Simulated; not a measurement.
# Be3NbP: one candidate of a structure search, part 2 of 2

The task: take a trial cell of Be3NbP to zero force and stress.

DFT PBE, scalar-relativistic, plane waves, PAW.

**5. Full relaxation**

The end of the coarse run is made exact in the group found at a tolerance of 0.06 Å and reduced to its primitive cell.

Input file input.yaml:

```yaml
crystal:
  lattice:
    - [4.0196657431, 0.0, 0.0]
    - [0.0, 4.0196657431, 0.0]
    - [0.0, 0.0, 4.0196657431]
  atoms:
    - { symbol: Be, position: [0.0, 0.5, 0.5] }
    - { symbol: Be, position: [0.5, 0.5, 0.0] }
    - { symbol: Be, position: [0.5, 0.0, 0.5] }
    - { symbol: Nb, position: [0.0, 0.0, 0.0], spin: 0.56 }
    - { symbol: P, position: [0.5, 0.5, 0.5] }
basis:
  ecutwfc: 420
kpoints:
  mp_grid: { grid: [10, 10, 10] }
hamiltonian:
  xc: pbe
scf:
  occupations: { method: gaussian, width: 0.1 }
output:
  forces: true
  stress: true
  eigenvalues: true
  populations: true
  write_density: true
  write_potential: true
  elf: true
  volumetric_format: npy
magnetization:
  spin_polarized: true
relax:
  adjacent_minimum: "off"
  f_tol: 0.01
  max_steps: 80
  cell: { stress_tol: 0.05 }
```

Command:

```bash
$ dft run input.yaml --threads 1 --pin off --max-ram 2048MiB --backend cpu --events-out ev --progress --plain --runs-dir out
```

Standard output, shortened:

```text
Warning: RAYON_NUM_THREADS=1 ignored (pool sized by the plan → 1); use --threads N
[...]
Pseudopotentials: kind: paw
Pseudopotential: Be, paw, valence charge 2, recommended cutoff 420 eV (normal), Be.paw
Pseudopotential: Nb, paw, valence charge 13, recommended cutoff 420 eV (normal), Nb.paw
Pseudopotential: P, paw, valence charge 5, recommended cutoff 420 eV (normal), P.paw
Functional definition: PBE
[...]
Crystal: 5 atoms, lattice volume = 64.949 Å³
Basis set: ecut = 420 eV, 1309 PW (Γ), exchange–correlation on 54×54×54 points (8 copies of the dense FFT grid, shifted against one another)
Bands: 18, of which v1, the nominal top of the filled ones, is band 12 counted from 1 (11 counted from 0)
Symmetry: 48 space group operations
Space group: Pm-3m (ITA 221), of the structure as read, at distance tolerance 4.0e-5 Å
Magnetic group: BNS 221.92 (UNI 1594), of the structure as read, at distance tolerance 4.0e-5 Å
k-points: 56 of 1000
[...]
Starting moments: Σ|m| = 0.56 μB on 1 of 5 sites
[...]
WARN: the starting moments were not kept: the SCF closed with an absolute magnetisation of 7.0e-6 μB, where they sum to 0.56 μB in size (1 site). That is at most 0.1 of that sum. Measured as dr2_m measures the in/out step, that magnetisation stands 7.0e-12 eV from none, at or under the [...]
--- Relaxed structure (3 steps of the walk, 3 accepted, 1 SCFs on fresh bases) ---
  F+E_penalty+E_count = -5582.58889535 eV   max|allowed force component| = 5.193e-31 eV/Å   (the final SCF, on the basis selected at the relaxed cell)
  cell:  # Å, volume = 64.6025 Å³
    - [4.012512121605345, 3.851859888774472e-34, 1.2839532962581572e-34]
    - [1.2839532962581572e-34, 4.012512121605345, 0.0]
    - [1.2839532962581572e-34, 0.0, 4.012512121605345]
  atoms:
    - { symbol: Be, position: [3.805565138083178e-37, 0.5, 0.5] }
    - { symbol: Be, position: [0.5, 0.5, -2.1835209808732117e-38] }
    - { symbol: Be, position: [0.5, -2.495452549569889e-37, 0.5] }
    - { symbol: Nb, position: [-1.7405781533203072e-36, 7.798289217425379e-37, 1.1853399610427873e-37] }
    - { symbol: P, position: [0.5, 0.5, 0.5] }
--- Löwdin populations: 5 sites ---
  site symbol       q [e]    m [muB]
     0     Be      0.6459     0.0000
     1     Be      0.6459     0.0000
     2     Be      0.6459     0.0000
     3     Nb     14.0449    -0.0000
     4      P      6.2463    -0.0000
  spilling = 0.073797 (of n_electrons = 24.000000)
```

Run time: 52 s. Hardware: 1 thread of Arm Neoverse V1, shared host; peak memory 0.41 GiB.

Step by step:

```csv
step,energy from step 1 (eV/cell),largest force component (eV/Å),pressure (GPa),volume (Å³)
1,0.0000,0.0000,-0.54,64.95
2,-0.0005,0.0000,-0.19,64.73
3,-0.0006,0.0000,0.00,64.60
4,-0.0006,0.0000,0.00,64.60
```

Step 1 is the start. Step 4 repeats the geometry before it on a plane-wave basis chosen anew for that cell, so its energy need not be comparable with the rows above.

|  | before | after | change |
| --- | --- | --- | --- |
| a (Å) | 4.020 | 4.013 | -0.2 % |
| b (Å) | 4.020 | 4.013 | -0.2 % |
| c (Å) | 4.020 | 4.013 | -0.2 % |
| volume (Å³/atom) | 12.99 | 12.92 | -0.5 % |
| shortest distance (Å) | 2.010 | 2.006 | -0.2 % |
| space group (0.01 Å) | Pm-3m | Pm-3m | same |

Forces and stress were held to the start's 48 operations: a distortion of lower symmetry was not tested.

Per atom:

```tsv
atom	Löwdin electrons
Be1	0.65
Be2	0.65
Be3	0.65
Nb4	14.04
P5	6.25
```

The Löwdin counts miss 1.77 of the 24 electrons, which the atomic orbitals do not span, so they are no charges.

Density in a lattice plane of the grid's cell (edges 4.01 and 4.01 Å, at 0.500 of the third edge), which holds Be and P.

Ten even steps from '0' (0.07 e/Å³) to '9' (0.78 e/Å³):
```
000011111110001111111000
000011112222222221111000
000111122333333322111100
111111123345554332111111
111112234567776543221111
111222345789998754322211
112223457899999875432221
112234579976567997543221
001345689852125898654310
001345799741014799754310
001345689852125898654310
112234579976567997543221
112223457899999875432221
111222345789998754322211
111112234567776543221111
111111123345554332111111
000111122333333322111100
000011112222222221111000
000011111110001111111000
000011111100000111111000
```
Columns run along the first of these edges and rows up along the second, over one cell in 24 and 20 even steps from the bottom left corner. Atoms in the plane (fractional): Be at (0.00, 0.50), Be at (0.50, 1.00), P at (0.50, 0.50).

ELF in the same plane.

Ten even steps from ' ' (0.00) to '@' (0.81):
```
====++++++++++++--..          ..--++++++++++++==
++++++++++++++++==--::......::--==++++++++++++++
++++++++++++++++++**++++++++++**++++++++++++++++
****++++++++++**####%%%%%%%%%%####**++++++++++**
**++++++++++**##%%%%@@@@@@@@@@%%%%##**++++++++++
====++++++**##%%%%@@@@@@@@@@@@@@%%%%##**++++++==
::::--++**##%%@@@@@@%%######%%@@@@@@%%##**++--::
    ..==**%%@@@@@@##++--::--++##@@@@@@%%**==..  
      --**@@@@@@@@++::      ::++@@@@@@@@**--    
      --**@@@@@@@@==..      ..==@@@@@@@@**--    
      --**@@@@@@@@++::      ::++@@@@@@@@**--    
    ..==**%%@@@@@@##++--::--++##@@@@@@%%**==..  
::::--++**##%%@@@@@@%%######%%@@@@@@%%##**++--::
====++++++**##%%%%@@@@@@@@@@@@@@%%%%##**++++++==
**++++++++++**##%%%%@@@@@@@@@@%%%%##**++++++++++
****++++++++++**####%%%%%%%%%%####**++++++++++**
++++++++++++++++++**++++++++++**++++++++++++++++
++++++++++++++++==--::......::--==++++++++++++++
====++++++++++++--..          ..--++++++++++++==
====++++++****++--              --++****++++++==
```
Columns run along the first of these edges and rows up along the second, over one cell in 24 and 20 even steps from the bottom left corner. Atoms in the plane (fractional): Be at (0.00, 0.50), Be at (0.50, 1.00), P at (0.50, 0.50).

Both are smooth fields of the valence electrons: close to the nuclei they are not physical.

The highest ELF values outside the cores: 0.81 in the shell around P, 0.9 Å from P; 0.50 in the shell around Be, 1.1 Å from Be.

**6. Summary of results**

This closing draws on all 2 parts. Changes of volume or cell count from the first structure of part 1.

| quantity | value |
| --- | --- |
| symmetry at the end (tolerance 0.05 Å) | space group Pm-3m (No. 221) |
| conventional cell | a = 4.013 Å, b = 4.013 Å, c = 4.013 Å, α = 90.00°, β = 90.00°, γ = 90.00° |
| volume | 12.92 Å³/atom |
| energy over the elements, black P | +0.73 eV/atom |
| gap on the mesh | none (metal) |

What this shows: The space group Pm-3m (No. 221) is kept, and the volume per atom grows by 22.8 % from the first guess. With a positive formation energy it can't be a ground state. No finished test with a distortion of lower symmetry is shown, so the end may be a saddle point. Other magnetic orders were not searched.
